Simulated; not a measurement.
# B₂FH₅Si: single points with varied inputs, part 2 of 2

Gaussian basis; the settings change from run to run.

**7. wB97X-V/cc-pVDZ**

This run has atoms shaken by 0.03 Å, high accuracy.

The input, in.yaml:

```yaml
crystal:
  periodic: [false, false, false]
  atoms:
    - {symbol: B, position_ang: [-0.777041, 1.111089, -1.158197]}
    - {symbol: B, position_ang: [0.472232, 0.631351, -0.217031]}
    - {symbol: Si, position_ang: [0.390796, -1.078620, 0.871902]}
    - {symbol: F, position_ang: [-0.950522, -1.905068, 0.693420]}
    - {symbol: H, position_ang: [-0.855136, 0.766016, -2.288674]}
    - {symbol: H, position_ang: [-1.672221, 1.725643, -0.785693]}
    - {symbol: H, position_ang: [1.477602, 1.275310, -0.010185]}
    - {symbol: H, position_ang: [1.504388, -1.908799, 0.485229]}
    - {symbol: H, position_ang: [0.480297, -0.713936, 2.322651]}
basis:
  gaussian: {orbitals: cc-pVDZ}
hamiltonian: {xc: {name: wB97X-V}}
accuracy: high
output: {forces: true}
```

Command:

```sh
$ dft run in.yaml --threads 2 --pin off --events-out ev --progress --plain --max-ram 4352MiB
```

The log of the run, cut to the lines that bear on the results:

```text
Functional definition: wB97X-V
  name "wB97X-V"
  cite "Mardirossian & Head-Gordon, Phys. Chem. Chem. Phys. 16, 9904 (2014) doi:10.1039/C3CP54374A"
  cite "Becke, J. Chem. Phys. 107, 8554 (1997) doi:10.1063/1.475007"
  cite "Vydrov & Van Voorhis, J. Chem. Phys. 133, 244103 (2010) doi:10.1063/1.3521275"
[...]
      + integral(e_c_pw_opposite_spin*poly(b97_u_opposite, cos0, cos1)) + vv10(b, c)
1966 factors; integrals over basis functions are off by at most 3.7e-9 eV
406 factors; integrals over basis functions are off by at most 2.0e-9 eV
[...]
mean field -12025.42569470 eV, -441.9262431540 hartree, gradient 7.9e-8 eV, S^2 0.000000; 0 other end points of the search recorded, 0 dependent functions left out
[...]
reference -12025.42569452 eV, -441.9262431472 hartree; 19, 19 occupied and 66, 66 virtual orbitals, 1966 factors
Total energy: -12025.42569452 eV, -441.9262431472 hartree
Atom 0 at    -0.777041     1.111089    -1.158197 Å, force     1.269086    -0.785228    -0.116837 eV/Å
Atom 1 at     0.472232     0.631351    -0.217031 Å, force    -0.197596     0.009481     0.346653 eV/Å
Atom 2 at     0.390796    -1.078620     0.871902 Å, force     1.515688     2.307478     0.472630 eV/Å
Atom 3 at    -0.950522    -1.905068     0.693420 Å, force    -2.289370    -1.436468    -0.382208 eV/Å
Atom 4 at    -0.855136     0.766016    -2.288674 Å, force     0.050382    -0.226793    -0.705047 eV/Å
Atom 5 at    -1.672221     1.725643    -0.785693 Å, force    -1.277632     0.948277     0.709635 eV/Å
Atom 6 at     1.477602     1.275310    -0.010185 Å, force     0.048921    -0.032735    -0.113570 eV/Å
Atom 7 at     1.504388    -1.908799     0.485229 Å, force     0.831455    -0.760730    -0.231381 eV/Å
Atom 8 at     0.480297    -0.713936     2.322651 Å, force     0.049067    -0.023282     0.020125 eV/Å
Dipole moment:     0.220359     0.173504    -0.023612 e Å
```

Wall time 41 s (2 threads of Arm Neoverse V1, shared host); peak memory 0.45 GiB.

Largest force 2.801 eV/Å, dipole 1.35 D.

**8. wB97X-V/def2-SVP**

Options: multiplicity 3, the search for lower states set to full.

The input, in.yaml:

```yaml
crystal:
  periodic: [false, false, false]
  atoms:
    - {symbol: B, position_ang: [-0.767270, 1.100358, -1.151412]}
    - {symbol: B, position_ang: [0.442511, 0.649092, -0.185576]}
    - {symbol: Si, position_ang: [0.396161, -1.044143, 0.887093]}
    - {symbol: F, position_ang: [-0.955995, -1.889408, 0.684290]}
    - {symbol: H, position_ang: [-0.824821, 0.753293, -2.298804]}
    - {symbol: H, position_ang: [-1.686195, 1.759272, -0.749313]}
    - {symbol: H, position_ang: [1.453665, 1.277771, -0.031742]}
    - {symbol: H, position_ang: [1.528441, -1.925480, 0.490731]}
    - {symbol: H, position_ang: [0.502104, -0.726954, 2.337632]}
basis:
  gaussian: {orbitals: def2-SVP}
magnetization: {spin_polarized: true, initial_magnetization: 2}
hamiltonian: {xc: {name: wB97X-V}}
scf: {lower_state_search: full}
output: {forces: true}
```

The command is unchanged.

The log of the run, cut to the lines that bear on the results:

```text
Functional definition: wB97X-V
  name "wB97X-V"
  cite "Mardirossian & Head-Gordon, Phys. Chem. Chem. Phys. 16, 9904 (2014) doi:10.1039/C3CP54374A"
  cite "Becke, J. Chem. Phys. 107, 8554 (1997) doi:10.1063/1.475007"
  cite "Vydrov & Van Voorhis, J. Chem. Phys. 133, 244103 (2010) doi:10.1063/1.3521275"
[...]
      + integral(e_c_pw_opposite_spin*poly(b97_u_opposite, cos0, cos1)) + vv10(b, c)
841 factors; integrals over basis functions are off by at most 1.2e-3 eV
286 factors; integrals over basis functions are off by at most 1.2e-5 eV
[...]
mean field -12016.28528884 eV, -441.5903394342 hartree, gradient 6.3e-5 eV, S^2 2.012456; 9 other end points of the search recorded, 0 dependent functions left out
[...]
reference -12016.28528728 eV, -441.5903393769 hartree; 20, 18 occupied and 65, 67 virtual orbitals, 841 factors
Total energy: -12016.28528728 eV, -441.5903393769 hartree
Atom 0 at    -0.767270     1.100358    -1.151412 Å, force    -2.301724    -0.641580    -0.863881 eV/Å
Atom 1 at     0.442511     0.649092    -0.185576 Å, force     2.114786     0.331986     0.961111 eV/Å
Atom 2 at     0.396161    -1.044143     0.887093 Å, force     0.083146    -0.119682     0.123113 eV/Å
Atom 3 at    -0.955995    -1.889408     0.684290 Å, force    -0.509149    -0.190036    -0.159835 eV/Å
Atom 4 at    -0.824821     0.753293    -2.298804 Å, force     0.292372     0.012106    -0.407667 eV/Å
Atom 5 at    -1.686195     1.759272    -0.749313 Å, force    -0.068679     0.434909     0.241927 eV/Å
Atom 6 at     1.453665     1.277771    -0.031742 Å, force     0.332075    -0.094893     0.246823 eV/Å
Atom 7 at     1.528441    -1.925480     0.490731 Å, force     0.095264     0.055368    -0.191049 eV/Å
Atom 8 at     0.502104    -0.726954     2.337632 Å, force    -0.038092     0.211821     0.049456 eV/Å
Dipole moment:     0.146488    -0.040623     0.107596 e Å
```

Wall time 41 s (2 threads of Arm Neoverse V1, shared host).

Largest force 2.541 eV/Å, dipole 0.89 D, ⟨S²⟩ 2.012.

**9. BLYP/ANO-RCC-VTZP**

Options: atoms shaken by 0.08 Å, a point charge of 0.50 e beside it, relativity set to scalar.

The input, in.yaml:

```yaml
crystal:
  periodic: [false, false, false]
  atoms:
    - {symbol: B, position_ang: [-0.714956, 1.105237, -1.161044]}
    - {symbol: B, position_ang: [0.370215, 0.694151, -0.139266]}
    - {symbol: Si, position_ang: [0.328359, -1.074051, 0.913647]}
    - {symbol: F, position_ang: [-0.888099, -1.741799, 0.772217]}
    - {symbol: H, position_ang: [-0.803097, 0.686918, -2.405541]}
    - {symbol: H, position_ang: [-1.708030, 1.903955, -0.681792]}
    - {symbol: H, position_ang: [1.424320, 1.406560, 0.034878]}
    - {symbol: H, position_ang: [1.461401, -1.993000, 0.421097]}
    - {symbol: H, position_ang: [0.519782, -0.694457, 2.243833]}
basis:
  gaussian: {orbitals: ANO-RCC-VTZP, point_charges: [{charge: 0.50, position_ang: [4.588, 0.717, -0.261]}]}
hamiltonian: {xc: {name: BLYP}, pseudopotentials: {relativity: scalar}}
output: {forces: true}
```

Launched as before.

The log of the run, cut to the lines that bear on the results:

```text
Functional definition: BLYP
  name "BLYP"
  cite "Becke, Phys. Rev. A 38, 3098 (1988) doi:10.1103/PhysRevA.38.3098"
  cite "Lee, Yang & Parr, Phys. Rev. B 37, 785 (1988) doi:10.1103/PhysRevB.37.785"
[...]
1393 factors; their error is unknown
[...]
mean field -12046.77955470 eV, -442.7109830347 hartree, gradient 3.4e-5 eV, S^2 0.000000; 0 other end points of the search recorded, 0 dependent functions left out
[...]
reference -12046.77998128 eV, -442.7109987111 hartree; 19, 19 occupied and 175, 175 virtual orbitals, 1393 factors
Total energy: -12046.77998128 eV, -442.7109987111 hartree
Relativity: scalar
Atom 0 at    -0.714956     1.105237    -1.161044 Å, force    -2.696142     1.103148    -1.689128 eV/Å
Atom 1 at     0.370215     0.694151    -0.139266 Å, force     2.365010     0.026573     0.753163 eV/Å
Atom 2 at     0.328359    -1.074051     0.913647 Å, force    11.911934     6.409600    -0.706047 eV/Å
Atom 3 at    -0.888099    -1.741799     0.772217 Å, force   -12.191006    -6.883392    -1.386144 eV/Å
Atom 4 at    -0.803097     0.686918    -2.405541 Å, force     0.054884     0.765051     1.878615 eV/Å
Atom 5 at    -1.708030     1.903955    -0.681792 Å, force     1.564521    -1.396931    -0.972765 eV/Å
Atom 6 at     1.424320     1.406560     0.034878 Å, force    -1.078432    -0.813117    -0.120928 eV/Å
Atom 7 at     1.461401    -1.993000     0.421097 Å, force    -0.322119     0.465585     0.228285 eV/Å
Atom 8 at     0.519782    -0.694457     2.243833 Å, force     0.423653     0.317251     2.012478 eV/Å
Dipole moment:    -0.113096    -0.044892     0.068994 e Å
```

Run time: 8 s. Hardware: 2 threads of Arm Neoverse V1, shared host.

Largest force 14.069 eV/Å, dipole 0.67 D.

**10. revPBE0/cc-pVTZ-DK**

Options: D4 dispersion, high accuracy, the search for lower states set to full.

The input, in.yaml:

```yaml
crystal:
  periodic: [false, false, false]
  atoms:
    - {symbol: B, position_ang: [-0.767270, 1.100358, -1.151412]}
    - {symbol: B, position_ang: [0.442511, 0.649092, -0.185576]}
    - {symbol: Si, position_ang: [0.396161, -1.044143, 0.887093]}
    - {symbol: F, position_ang: [-0.955995, -1.889408, 0.684290]}
    - {symbol: H, position_ang: [-0.824821, 0.753293, -2.298804]}
    - {symbol: H, position_ang: [-1.686195, 1.759272, -0.749313]}
    - {symbol: H, position_ang: [1.453665, 1.277771, -0.031742]}
    - {symbol: H, position_ang: [1.528441, -1.925480, 0.490731]}
    - {symbol: H, position_ang: [0.502104, -0.726954, 2.337632]}
basis:
  gaussian: {orbitals: cc-pVTZ-DK}
hamiltonian: {xc: {name: revPBE0}, dispersion: d4}
accuracy: high
scf: {lower_state_search: full}
```

Launched as before.

The log of the run, cut to the lines that bear on the results:

```text
Functional definition: revPBE0
  name "revPBE0"
  cite "Zhang & Yang, Phys. Rev. Lett. 80, 890 (1998) doi:10.1103/PhysRevLett.80.890"
  cite "Adamo & Barone, J. Chem. Phys. 110, 6158 (1999) doi:10.1063/1.478522"
  cite "Perdew, Burke & Ernzerhof, Phys. Rev. Lett. 77, 3865 (1996) doi:10.1103/PhysRevLett.77.3865"
[...]
3385 factors; integrals over basis functions are off by at most 3.3e-9 eV
[...]
mean field -12046.02587098 eV, -442.6832856690 hartree, gradient 5.1e-8 eV, S^2 0.000000; 0 other end points of the search recorded, 0 dependent functions left out
reference -12046.02587507 eV, -442.6832858193 hartree; 19, 19 occupied and 175, 175 virtual orbitals, 3385 factors
Total energy: -12046.36916986 eV, -442.6959016702 hartree
Relativity: scalar
```

Wall time 15 s (2 threads of Arm Neoverse V1, shared host); peak memory 0.97 GiB.

**11. The runs in one table**

| level | charge | multiplicity | geometry | functions | energy (eV) | time |
| --- | --- | --- | --- | --- | --- | --- |
| BCCD(T)/def2-SVP | 0 | 1 | relaxed | 85 | -11998.590 | 4.2 s |
| revPBE/6-31G | 0 | 1 | relaxed | 50 | -12022.949 | 1.9 s |
| B3LYP/6-31++G** | 0 | 1 | relaxed | 110 | -12029.266 | 1.7 s |
| r2SCAN50/def2-SVPD | 0 | 1 | relaxed, point charge | 127 | -12018.855 | 3.8 s |
| RPBE/STO-3G | 0 | 1 | relaxed | 29 | -11879.722 | 0.55 s |
| wB97X-V/cc-pVDZ | 0 | 1 | shaken | 85 | -12025.426 | 41 s |
| wB97X-V/def2-SVP | 0 | 3 | relaxed | 85 | -12016.285 | 41 s |
| BLYP/ANO-RCC-VTZP | 0 | 1 | shaken, point charge | 194 | -12046.780 | 8 s |
| revPBE0/cc-pVTZ-DK | 0 | 1 | relaxed | 194 | -12046.369 | 15 s |

**12. What came out**

What follows sums up all 2 parts.

```
                                         quantity                  value
                                             runs                      9
                                         quickest    RPBE/STO-3G, 0.55 s
                                          slowest  wB97X-V/cc-pVDZ, 41 s
spread of total energies, same state and geometry               166.6 eV
                  dipole, same state and geometry         0.69 to 1.98 D
```

**Reading.** Run time spans a factor of 75, from RPBE/STO-3G to wB97X-V/cc-pVDZ. The jobs differ in tasks and options as well as level. The totals spread over 167 eV; they can't be compared across methods or bases. Some of these runs are scalar-relativistic and others not, which shifts the totals of all-electron atoms past neon by eV; core potentials, where a basis has them, take the core out of the total altogether. At the PBE0-D4/def2-TZVP geometry and in the same state, runs without warnings or point charges leave forces up to 4.18 eV/Å (revPBE/6-31G). At that geometry and state the dipole changes by 187 % between the lowest and highest value.
